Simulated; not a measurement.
**Cs: alloying with Li**

Do Cs and Li mix on the Cs sites of Cs? Both end members and a few ordered cells of 3 atoms are relaxed.

Computed with an electronic-structure code (DFT PBE, scalar-relativistic, plane waves, PAW, unless a step's input says otherwise).

1 further run of the same task is left out (it didn't finish).

## Step 1: The system as given

It takes space group Im-3m (No. 229, cubic). Conventional cell: a = 6.257 Å, b = 6.257 Å, c = 6.257 Å, α = 90.00°, β = 90.00°, γ = 90.00°.

As a file:

```
CELL_PARAMETERS angstrom
-3.12847 3.12847 3.12847
3.12847 -3.12847 3.12847
3.12847 3.12847 -3.12847
ATOMIC_POSITIONS crystal
Cs 0.00000 0.00000 0.00000
```

Source of the structure: the Materials Project (structure only).

## Step 2: Quick check of gap, pressure and forces

The input, input.yaml:

```yaml
crystal:
  lattice:
    - [-3.1284650614, 3.1284650614, 3.1284650614]
    - [3.1284650614, -3.1284650614, 3.1284650614]
    - [3.1284650614, 3.1284650614, -3.1284650614]
  atoms:
    - { symbol: Cs, position: [0.0, 0.0, 0.0] }
basis:
  ecutwfc: 420
kpoints:
  mp_grid: { grid: [4, 4, 4] }
hamiltonian:
  xc: pbe
scf:
  occupations: { method: gaussian, width: 0.1 }
output:
  forces: true
  stress: true
  eigenvalues: true
```

On the command line:

```console
$ dft run input.yaml --threads 1 --pin off --max-ram 2560MiB --backend cpu --events-out ev --progress --plain --runs-dir out
```

Output, cut to the lines that bear on the results:

```text
Warning: RAYON_NUM_THREADS=1 ignored (pool sized by the plan → 1); use --threads N
[...]
Pseudopotentials: kind: paw
Pseudopotential: Cs, paw, valence charge 9, recommended cutoff 420 eV (normal), Cs.paw
Functional definition: PBE
[...]
Crystal: 1 atoms, lattice volume = 122.477 Å³
Basis set: ecut = 420 eV, 2347 PW (Γ), exchange–correlation on 80×80×80 points (8 copies of the dense FFT grid, shifted against one another)
Bands: 9, of which v1, the nominal top of the filled ones, is band 5 counted from 1 (4 counted from 0)
Symmetry: 48 space group operations
Space group: Im-3m (ITA 229), of the structure as read, at distance tolerance 5.0e-5 Å
k-points: 8 of 64
[...]
SCF iter   6: F=-5670.721993 eV  HF=-5670.721993 eV  |F-HF|=5.46e-12  |Δ(HF+E_count)|=   8.32e-9  Δρ=1.11e-7  dr2=2.03e-11  ethr=1.50e-10  ⟨swp⟩=4.4  Hψ=318  notcnv=0
[...]
SCF converged after 6 iterations
Free energy (F): -5670.721993 eV
[...]
E sigma→0 (E₀):  -5670.709376 eV
Entropy (-TS):   -0.025234 eV (-25.234 meV/atom)
Fermi energy:    1.978149 eV
[...]
--- Forces (eV/Å), atoms counted from 1 ---
  atom   1  Cs     0.00000000    -0.00000000     0.00000000
[...]
--- Stress (GPa, compression-positive) ---
       -0.043750      -0.000000      -0.000000
       -0.000000      -0.043750       0.000000
       -0.000000      -0.000000      -0.043750
  P = ⅓ Tr σ = -0.0437 GPa (-0.437 kbar)
--- Band table (eV; the first three rows and the last of 8) ---
  k-point 0: bands = ["-21.9193", "-8.6733", "-8.6733", "-8.6733", "0.3546", "4.4220", "4.4220", "4.4220", "5.2367"]
[...]
```

Wall time 1.4 s (1 thread of AMD EPYC 7R43 (Zen 3), shared host); peak memory 0.38 GiB.

Read-out: pressure 0.0 GPa, largest force 0.00 eV/Å, gap on this mesh none (metal). By this gap the next run takes a mesh of 10×10×10.

## Step 3: Full relaxation

Changes to input.yaml since step 2:

```diff
@@ -10,3 +10,3 @@
 kpoints:
-  mp_grid: { grid: [4, 4, 4] }
+  mp_grid: { grid: [10, 10, 10] }
 hamiltonian:
@@ -19 +19,6 @@
   eigenvalues: true
+relax:
+  adjacent_minimum: "off"
+  f_tol: 0.005
+  max_steps: 80
+  cell: { stress_tol: 0.05 }
```

On the command line:

```console
$ dft run input.yaml --threads 1 --pin off --max-ram 2560MiB --backend cpu --events-out ev --progress --plain --runs-dir out
```

Output:

```text
Warning: RAYON_NUM_THREADS=1 ignored (pool sized by the plan → 1); use --threads N
Engine: dft, x86_64-unknown-linux-gnu
[... 3 set-up lines as earlier in the session ...]
  parameter kappa = 0.804
  parameter beta = 0.06672455060314922
  exchange = pbe_x(kappa = kappa, mu = beta*pi^2/3)
  correlation = pbe_c(beta = beta)
Crystal: 1 atoms, lattice volume = 122.477 Å³
Basis set: ecut = 420 eV, 2347 PW (Γ), exchange–correlation on 80×80×80 points (8 copies of the dense FFT grid, shifted against one another)
Bands: 9, of which v1, the nominal top of the filled ones, is band 5 counted from 1 (4 counted from 0)
[... 2 set-up lines as earlier in the session ...]
k-points: 47 of 1000
Non-local potential: Cs, projectors of the file, l = 0: 3, l = 1: 2, l = 2: 2, l = 3: 2
PAW form: soft (Blöchl's): semilocal exchange-correlation on the pseudo side does not see the compensation charge
PAW one-centre angular grid: Cs, 194 points (default); XC on 64 Gauss nodes
Initial density: superposition of atomic densities (neutral atoms: chi_scale 0, normalization atom), corrected by the library's trained network
Initial wavefunctions: pseudopotential atomic-orbital guess
Functional: x = pbe(κ = 0.804, μ = 0.2195149727645171), c = pbe(β = 0.06672455060314922)
SCF iter   1: F=—  HF=-5670.762983 eV  |F-HF|=—  |Δ(HF+E_count)|=         —  Δρ=2.84e-4  dr2=7.06e-5  ethr=1.77e-3  ⟨swp⟩=6.0  Hψ=3460  notcnv=0
preconditioner: auto → Kerker (q_TF=auto, 1.766 Å⁻¹)  [metal: Δε(μ)=0.053 eV  Ē_g=2.632 eV  σ=0.100 eV  W_gap=0.28  n_scr=12 (ndim 8)  ℏωp=3.4 eV  f_vac=0.000  D(μ)=1.81/eV (n_scr^D=12)]
SCF iter   2: F=—  HF=-5670.763314 eV  |F-HF|=—  |Δ(HF+E_count)|=   3.31e-4  Δρ=1.74e-4  dr2=4.95e-5  ethr=7.84e-7  ⟨swp⟩=2.7  Hψ=1075  notcnv=0
SCF iter   3: F=—  HF=-5670.763366 eV  |F-HF|=—  |Δ(HF+E_count)|=   5.22e-5  Δρ=4.64e-5  dr2=5.06e-6  ethr=5.50e-7  ⟨swp⟩=2.6  Hψ=631  notcnv=0
SCF iter   4: F=—  HF=-5670.763367 eV  |F-HF|=—  |Δ(HF+E_count)|=   6.99e-7  Δρ=1.55e-5  dr2=1.02e-6  ethr=5.62e-8  ⟨swp⟩=1.5  Hψ=437  notcnv=0
SCF iter   5: F=—  HF=-5670.763367 eV  |F-HF|=—  |Δ(HF+E_count)|=   4.65e-7  Δρ=6.98e-6  dr2=1.15e-7  ethr=1.14e-8  ⟨swp⟩=2.5  Hψ=591  notcnv=0
SCF iter   6: F=-5670.763367 eV  HF=-5670.763367 eV  |F-HF|=2.09e-9  |Δ(HF+E_count)|=   7.28e-8  Δρ=1.56e-6  dr2=1.62e-9  ethr=1.11e-9  ⟨swp⟩=5.6  Hψ=2049  notcnv=0
SCF 1 converged in 6 iterations: F = -5670.763367 eV  dr2 = 1.62e-9
relax step   1: F+E_penalty+E_count = -5670.76336710 eV  Δ(F+E_penalty+E_count) = +0.000e0 eV  max|allowed force component| = 0.000e0 eV/Å  Δτ_max = 0.0000 Å  P = -0.081 GPa  Ω = 122.477 Å³  (6 SCF iters, dr2 threshold 1.00e-7 eV, accepted)
[... 9 lines left out ...]
relax step   2: F+E_penalty+E_count = -5670.76354136 eV  Δ(F+E_penalty+E_count) = -1.743e-4 eV  max|allowed force component| = 0.000e0 eV/Å  Δτ_max = 0.0000 Å  P = -0.076 GPa  Ω = 122.123 Å³  energy of the carried Pulay correction = +1.631e-7 eV  (3 SCF iters, dr2 threshold 1.65e-8 eV, accepted)
[... 10 lines left out ...]
relax step   3: F+E_penalty+E_count = -5670.76478451 eV  Δ(F+E_penalty+E_count) = -1.243e-3 eV  max|allowed force component| = 0.000e0 eV/Å  Δτ_max = 0.0000 Å  P = +0.005 GPa  Ω = 116.755 Å³  energy of the carried Pulay correction = +2.695e-6 eV  (5 SCF iters, dr2 threshold 1.46e-8 eV, accepted)
[... 10 lines left out ...]
relax step   4: F+E_penalty+E_count = -5670.76478067 eV  Δ(F+E_penalty+E_count) = +3.839e-6 eV  max|allowed force component| = 0.000e0 eV/Å  Δτ_max = 0.0000 Å  P = +0.005 GPa  Ω = 116.755 Å³  stress off target by 5.15e-3 GPa  SCF on the basis re-selected at this cell (its energy is not comparable with the rows above)  (5 SCF iters)
basis re-selected at this cell: Δ(F+E_penalty+E_count) = +3.839e-6 eV, ΔP = +0.000 GPa vs the last step (what re-selecting the basis moved, of the pressure what is left beyond the Pulay correction that the steps carried, after the strain that the cell walked since its last selection, with what the two solves' SCF thresholds leave and, on support functions, any second-order correction that the steps lacked; it is no measure of the basis error at this ecutwfc). The dense FFT grid was sized anew with the basis: this SCF ran on 36×36×36 points, the steps before it on 40×40×40, so part of this shift can come from that change (see relax.cell in the input reference). This SCF's stress stands 5.15e-3 GPa from its target on what of the cell is left free (relax.cell.stress_tol is 5.00e-2 GPa) and its largest allowed force component is 0.00e0 eV/Å (relax.f_tol is 5.00e-3 eV/Å): within both
SCF converged after 5 iterations
Free energy (F): -5670.764781 eV
Harris-Foulkes:  -5670.764781 eV  (|F-HF|=6.37e-12)
Internal energy: -5670.755545 eV  (E = F + TS)
E sigma→0 (E₀):  -5670.760163 eV
Entropy (-TS):   -0.009235 eV (-9.235 meV/atom)
Fermi energy:    2.170432 eV
--- Per-component energies (eV) ---
  E_band       = -92.794118
  E_kinetic    = 140.716278
  E_local      = -396.450745  (includes V_loc(G=0)·N_el)
  E_nonlocal   = 30.214576
  E_hartree    = 139.025652
  E_xc         = -172.850808
  E_vxc        = -124.506531  (∫ρ·V_xc dr)
  E_paw        = -5066.757504  (= ΣΔE_a)
  E_vpaw       = -20.819017  (= ΣTr[D̂ρ^β])
  E_aug_tail   = -0.000001  (compensation charges beyond the density's cutoff)
  E_ewald      = -344.652993
  E_smearing   = -0.009235  (= −TS)
  E_closure    = 0.000000  (closes the sum)
  Σ components = -5670.764781   (vs F -5670.764781, Δ=0.00e0)
--- Forces (eV/Å), atoms counted from 1 ---
  atom   1  Cs     0.00000000    -0.00000000     0.00000000
  max |Σ_I F_I| component: 4.60e-31 eV/Å
--- Stress (GPa, compression-positive) ---
        0.005146       0.000000       0.000000
        0.000000       0.005146      -0.000000
        0.000000       0.000000       0.005146
  P = ⅓ Tr σ = 0.0051 GPa (0.051 kbar)
--- Band table (eV; the first three rows and the last of 47) ---
  k-point 0: bands = ["-21.6979", "-8.4453", "-8.4453", "-8.4453", "0.5019", "4.6467", "4.6467", "4.6467", "5.4943"]
  k-point 1: bands = ["-21.6973", "-8.4582", "-8.4495", "-8.4453", "0.6107", "4.5281", "4.5369", "4.7542", "5.3234"]
  k-point 2: bands = ["-21.6958", "-8.4914", "-8.4604", "-8.4453", "0.9220", "4.1336", "4.2755", "5.0718", "5.2864"]
  k-point 46: bands = ["-21.6868", "-8.5384", "-8.5384", "-8.5384", "2.8255", "2.8255", "5.1199", "5.1199", "5.1199"]
--- Relaxed structure (3 steps of the walk, 3 accepted, 1 SCFs on fresh bases) ---
  F+E_penalty+E_count = -5670.76478067 eV   max|allowed force component| = 0.000e0 eV/Å   (the final SCF, on the basis selected at the relaxed cell)
  cell:  # Å, volume = 116.7546 Å³
    - [-3.07896454691205, 3.07896454691205, 3.07896454691205]
    - [3.07896454691205, -3.07896454691205, 3.07896454691205]
    - [3.07896454691205, 3.07896454691205, -3.07896454691205]
  atoms:
    - { symbol: Cs, position: [0.0, 0.0, 0.0] }
```

Run time: 16 s. Hardware: 1 thread of AMD EPYC 7R43 (Zen 3), shared host; peak memory 0.45 GiB.

Relaxation path:

| step | E - E(step 1) (eV/cell) | largest force component (eV/Å) | pressure (GPa) | volume (Å³) |
| --- | --- | --- | --- | --- |
| 1 | 0.0000 | 0.0000 | -0.08 | 122.48 |
| 2 | -0.0002 | 0.0000 | -0.08 | 122.12 |
| 3 | -0.0014 | 0.0000 | 0.01 | 116.75 |
| 4 | -0.0014 | 0.0000 | 0.01 | 116.75 |

Step 1 is the start. Step 4 repeats the geometry before it on a plane-wave basis chosen anew for that cell, so its energy need not be comparable with the rows above.

Lengths and angles in the start's conventional setting:

|  | before | after | change |
| --- | --- | --- | --- |
| a (Å) | 6.257 | 6.158 | -1.6 % |
| b (Å) | 6.257 | 6.158 | -1.6 % |
| c (Å) | 6.257 | 6.158 | -1.6 % |
| volume (Å³/atom) | 122.48 | 116.75 | -4.7 % |
| shortest distance (Å) | 5.419 | 5.333 | -1.6 % |
| space group (0.01 Å) | Im-3m | Im-3m | same |

The run keeps the 48 symmetry operations of the start, so it could not have lowered the symmetry.

## Step 4: A first look at the start (Li, the other end member)

The input, input.yaml:

```yaml
crystal:
  lattice:
    - [-1.9604510765, 1.9604510765, 1.9604510765]
    - [1.9604510765, -1.9604510765, 1.9604510765]
    - [1.9604510765, 1.9604510765, -1.9604510765]
  atoms:
    - { symbol: Li, position: [0.0, 0.0, 0.0] }
basis:
  ecutwfc: 420
kpoints:
  mp_grid: { grid: [6, 6, 6] }
hamiltonian:
  xc: pbe
scf:
  occupations: { method: gaussian, width: 0.1 }
output:
  forces: true
  stress: true
  eigenvalues: true
```

On the command line:

```console
$ dft run input.yaml --threads 1 --pin off --max-ram 2560MiB --backend cpu --events-out ev --progress --plain --runs-dir out
```

Output, cut to the lines that bear on the results:

```text
[...]
SCF converged after 6 iterations
Free energy (F): -204.543997 eV
[...]
E sigma→0 (E₀):  -204.537805 eV
Entropy (-TS):   -0.012383 eV (-12.383 meV/atom)
Fermi energy:    -0.033204 eV
[...]
--- Forces (eV/Å), atoms counted from 1 ---
  atom   1  Li     0.00000000    -0.00000000     0.00000000
[...]
--- Stress (GPa, compression-positive) ---
       -2.761934      -0.000000      -0.000000
        0.000000      -2.761934       0.000000
        0.000000       0.000000      -2.761934
  P = ⅓ Tr σ = -2.7619 GPa (-27.619 kbar)
--- Band table (eV; the first three rows and the last of 16) ---
  k-point 0: bands = ["-47.2830", "-3.0688", "10.9103", "10.9103", "10.9103", "14.9643"]
[...]
```

Wall time 0.57 s (1 thread of AMD EPYC 7R43 (Zen 3), shared host); peak memory 0.29 GiB.

From the probe: pressure -2.8 GPa, largest force 0.00 eV/Å, gap on this mesh none (metal). The gap decides the next run's mesh: 16×16×16 points.

## Step 5: Relaxing cell and atoms (Li, the other end member)

Changes to input.yaml since step 4:

```diff
@@ -10,3 +10,3 @@
 kpoints:
-  mp_grid: { grid: [6, 6, 6] }
+  mp_grid: { grid: [16, 16, 16] }
 hamiltonian:
@@ -19 +19,6 @@
   eigenvalues: true
+relax:
+  adjacent_minimum: "off"
+  f_tol: 0.01
+  max_steps: 60
+  cell: { stress_tol: 0.1 }
```

On the command line:

```console
$ dft run input.yaml --threads 1 --pin off --max-ram 2560MiB --backend cpu --events-out ev --progress --plain --runs-dir out
```

Output:

```text
Warning: RAYON_NUM_THREADS=1 ignored (pool sized by the plan → 1); use --threads N
[... 2 set-up lines as earlier in the session ...]
Pseudopotential: Li, paw, valence charge 3, recommended cutoff 420 eV (normal), Li.paw
[... 5 set-up lines as earlier in the session ...]
Crystal: 1 atoms, lattice volume = 30.139 Å³
Basis set: ecut = 420 eV, 603 PW (Γ), exchange–correlation on 48×48×48 points (8 copies of the dense FFT grid, shifted against one another)
Bands: 6, of which v1, the nominal top of the filled ones, is band 2 counted from 1 (1 counted from 0)
[... 1 set-up line as earlier in the session ...]
Space group: Im-3m (ITA 229), of the structure as read, at distance tolerance 3.1e-5 Å
k-points: 145 of 4096
Non-local potential: Li, projectors of the file, l = 0: 3, l = 1: 2, l = 2: 1
[... 1 set-up line as earlier in the session ...]
PAW one-centre angular grid: Li, 110 points (default); XC on 64 Gauss nodes
[... 3 set-up lines as earlier in the session ...]
SCF iter   1: F=—  HF=-204.571660 eV  |F-HF|=—  |Δ(HF+E_count)|=         —  Δρ=4.81e-4  dr2=2.29e-5  ethr=1.77e-3  ⟨swp⟩=4.0  Hψ=6793  notcnv=0
preconditioner: auto → none  [metal: Δε(μ)=0.022 eV  Ē_g=8.243 eV  σ=0.100 eV  W_gap=0.13  n_scr=0 (ndim 8)  ℏωp=6.8 eV  f_vac=0.000  D(μ)=0.59/eV (n_scr^D=0)]
SCF iter   2: F=—  HF=-204.571697 eV  |F-HF|=—  |Δ(HF+E_count)|=   3.66e-5  Δρ=2.45e-4  dr2=6.10e-6  ethr=7.62e-7  ⟨swp⟩=1.5  Hψ=2106  notcnv=0
iter 3 did not close the SCF: its close was put off for the readings that it lacked (scf_convergence_deferred on its scf_iter line)
SCF iter   3: F=-204.571719 eV  HF=-204.571719 eV  |F-HF|=1.20e-8  |Δ(HF+E_count)|=   2.22e-5  Δρ=7.53e-6  dr2=7.21e-9  ethr=2.03e-7  ⟨swp⟩=2.0  Hψ=969  notcnv=0
iter 4 did not close the SCF: its close was put off for the readings that it lacked (scf_convergence_deferred on its scf_iter line)
SCF iter   4: F=-204.571719 eV  HF=-204.571719 eV  |F-HF|=1.81e-10  |Δ(HF+E_count)|=   1.36e-8  Δρ=1.45e-6  dr2=3.30e-10  ethr=2.40e-10  ⟨swp⟩=1.6  Hψ=913  notcnv=0
iter 5 did not close the SCF: its close was put off for the readings that it lacked (scf_convergence_deferred on its scf_iter line)
SCF iter   5: F=-204.571719 eV  HF=-204.571719 eV  |F-HF|=2.56e-13  |Δ(HF+E_count)|=  1.68e-10  Δρ=6.48e-8  dr2=8.01e-13  ethr=1.10e-11  ⟨swp⟩=1.5  Hψ=889  notcnv=0
SCF iter   6: F=-204.571719 eV  HF=-204.571719 eV  |F-HF|=0.00e0  |Δ(HF+E_count)|=  1.99e-13  Δρ=1.08e-8  dr2=2.09e-14  ethr=1.00e-12  ⟨swp⟩=1.7  Hψ=2677  notcnv=0
SCF 1 converged in 6 iterations: F = -204.571719 eV  dr2 = 2.09e-14
relax step   1: F+E_penalty+E_count = -204.57171902 eV  Δ(F+E_penalty+E_count) = +0.000e0 eV  max|allowed force component| = 0.000e0 eV/Å  Δτ_max = 0.0000 Å  P = -2.846 GPa  Ω = 30.139 Å³  (6 SCF iters, dr2 threshold 1.00e-7 eV, accepted)
[... 10 lines left out ...]
relax step   2: F+E_penalty+E_count = -204.62413667 eV  Δ(F+E_penalty+E_count) = -5.242e-2 eV  max|allowed force component| = 0.000e0 eV/Å  Δτ_max = 0.0000 Å  P = -2.474 GPa  Ω = 27.009 Å³  energy of the carried Pulay correction = +1.793e-5 eV  (3 SCF iters, dr2 threshold 1.00e-7 eV, accepted)
[... 8 lines left out ...]
relax step   3: F+E_penalty+E_count = -204.67374108 eV  Δ(F+E_penalty+E_count) = -4.960e-2 eV  max|allowed force component| = 0.000e0 eV/Å  Δτ_max = 0.0000 Å  P = -1.471 GPa  Ω = 23.115 Å³  energy of the carried Pulay correction = +4.319e-5 eV  (3 SCF iters, dr2 threshold 1.00e-7 eV, accepted)
[... 9 lines left out ...]
relax step   4: F+E_penalty+E_count = -204.68721629 eV  Δ(F+E_penalty+E_count) = -1.348e-2 eV  max|allowed force component| = 0.000e0 eV/Å  Δτ_max = 0.0000 Å  P = +0.478 GPa  Ω = 19.615 Å³  energy of the carried Pulay correction = +6.929e-5 eV  (4 SCF iters, dr2 threshold 1.00e-7 eV, accepted)
[... 7 lines left out ...]
relax step   5: F+E_penalty+E_count = -204.68812894 eV  Δ(F+E_penalty+E_count) = -9.126e-4 eV  max|allowed force component| = 0.000e0 eV/Å  Δτ_max = 0.0000 Å  P = -0.073 GPa  Ω = 20.371 Å³  energy of the carried Pulay correction = +6.335e-5 eV  (3 SCF iters, dr2 threshold 1.00e-7 eV, accepted)
[... 8 lines left out ...]
relax step   6: F+E_penalty+E_count = -204.68802010 eV  Δ(F+E_penalty+E_count) = +1.088e-4 eV  max|allowed force component| = 0.000e0 eV/Å  Δτ_max = 0.0000 Å  P = -0.072 GPa  Ω = 20.371 Å³  stress off target by 7.15e-2 GPa  SCF on the basis re-selected at this cell (its energy is not comparable with the rows above)  (3 SCF iters)
basis re-selected at this cell: Δ(F+E_penalty+E_count) = +1.088e-4 eV, ΔP = +0.002 GPa vs the last step (what re-selecting the basis moved, of the pressure what is left beyond the Pulay correction that the steps carried, after the strain that the cell walked since its last selection, with what the two solves' SCF thresholds leave and, on support functions, any second-order correction that the steps lacked; it is no measure of the basis error at this ecutwfc). The dense FFT grid was sized anew with the basis: this SCF ran on 20×20×20 points, the steps before it on 24×24×24, so part of this shift can come from that change (see relax.cell in the input reference). This SCF's stress stands 7.15e-2 GPa from its target on what of the cell is left free (relax.cell.stress_tol is 1.00e-1 GPa) and its largest allowed force component is 0.00e0 eV/Å (relax.f_tol is 1.00e-2 eV/Å): within both
SCF converged after 3 iterations
Free energy (F): -204.688020 eV
Harris-Foulkes:  -204.688020 eV  (|F-HF|=2.37e-10)
Internal energy: -204.685149 eV  (E = F + TS)
E sigma→0 (E₀):  -204.686585 eV
Entropy (-TS):   -0.002871 eV (-2.871 meV/atom)
Fermi energy:    0.996748 eV
--- Per-component energies (eV) ---
  E_band       = -91.375110
  E_kinetic    = 21.183843
  E_local      = -132.313372  (includes V_loc(G=0)·N_el)
  E_nonlocal   = -33.245803
  E_hartree    = 39.291299
  E_xc         = -10.059009
  E_vxc        = -12.948278  (∫ρ·V_xc dr)
  E_paw        = -21.010558  (= ΣΔE_a)
  E_vpaw       = -12.634100  (= ΣTr[D̂ρ^β])
  E_aug_tail   = 0.000008  (compensation charges beyond the density's cutoff)
  E_ewald      = -68.531556
  E_smearing   = -0.002871  (= −TS)
  E_closure    = 0.000000  (closes the sum)
  Σ components = -204.688020   (vs F -204.688020, Δ=0.00e0)
--- Forces (eV/Å), atoms counted from 1 ---
  atom   1  Li     0.00000000     0.00000000    -0.00000000
  max |Σ_I F_I| component: 1.64e-32 eV/Å
--- Stress (GPa, compression-positive) ---
       -0.071530       0.000000       0.000000
       -0.000000      -0.071530      -0.000000
       -0.000000       0.000000      -0.071530
  P = ⅓ Tr σ = -0.0715 GPa (-0.715 kbar)
--- Band table (eV; the first three rows and the last of 145) ---
  k-point 0: bands = ["-45.5158", "-2.5601", "15.5615", "15.5615", "15.5615", "20.3153"]
  k-point 1: bands = ["-45.5151", "-2.4861", "15.0607", "15.1858", "15.4322", "19.1594"]
  k-point 2: bands = ["-45.5130", "-2.2641", "13.6002", "14.3850", "15.0656", "18.1224"]
  k-point 144: bands = ["-45.4839", "6.5115", "6.5115", "6.5115", "8.7597", "8.7597"]
--- Relaxed structure (5 steps of the walk, 5 accepted, 1 SCFs on fresh bases) ---
  F+E_penalty+E_count = -204.68802010 eV   max|allowed force component| = 0.000e0 eV/Å   (the final SCF, on the basis selected at the relaxed cell)
  cell:  # Å, volume = 20.3714 Å³
    - [-1.7204958891982647, 1.7204958891982647, 1.7204958891982647]
    - [1.7204958891982647, -1.7204958891982647, 1.7204958891982647]
    - [1.7204958891982647, 1.7204958891982647, -1.7204958891982647]
  atoms:
    - { symbol: Li, position: [0.0, 0.0, 0.0] }
```

It took 15 s on 1 thread of AMD EPYC 7R43 (Zen 3), shared host; peak memory 0.36 GiB.

The steps of the relaxation:

```
step  E - E(step 1) (eV/cell)  largest force component (eV/Å)  pressure (GPa)  volume (Å³)
   1                   0.0000                          0.0000           -2.85        30.14
   2                  -0.0524                          0.0000           -2.47        27.01
   3                  -0.1020                          0.0000           -1.47        23.12
   4                  -0.1155                          0.0000            0.48        19.62
   5                  -0.1164                          0.0000           -0.07        20.37
   6                  -0.1163                          0.0000           -0.07        20.37
```

Step 1 is the start. Step 6 repeats the geometry before it on a plane-wave basis chosen anew for that cell, so its energy need not be comparable with the rows above.

Lengths and angles in the start's conventional setting:

|  | before | after | change |
| --- | --- | --- | --- |
| a (Å) | 3.921 | 3.441 | -12.2 % |
| b (Å) | 3.921 | 3.441 | -12.2 % |
| c (Å) | 3.921 | 3.441 | -12.2 % |
| volume (Å³/atom) | 30.14 | 20.37 | -32.4 % |
| shortest distance (Å) | 3.396 | 2.980 | -12.2 % |
| space group (0.01 Å) | Im-3m | Im-3m | same |

The run keeps the 48 symmetry operations of the start, so it could not have lowered the symmetry.

(Continued in part 2 of 4.)
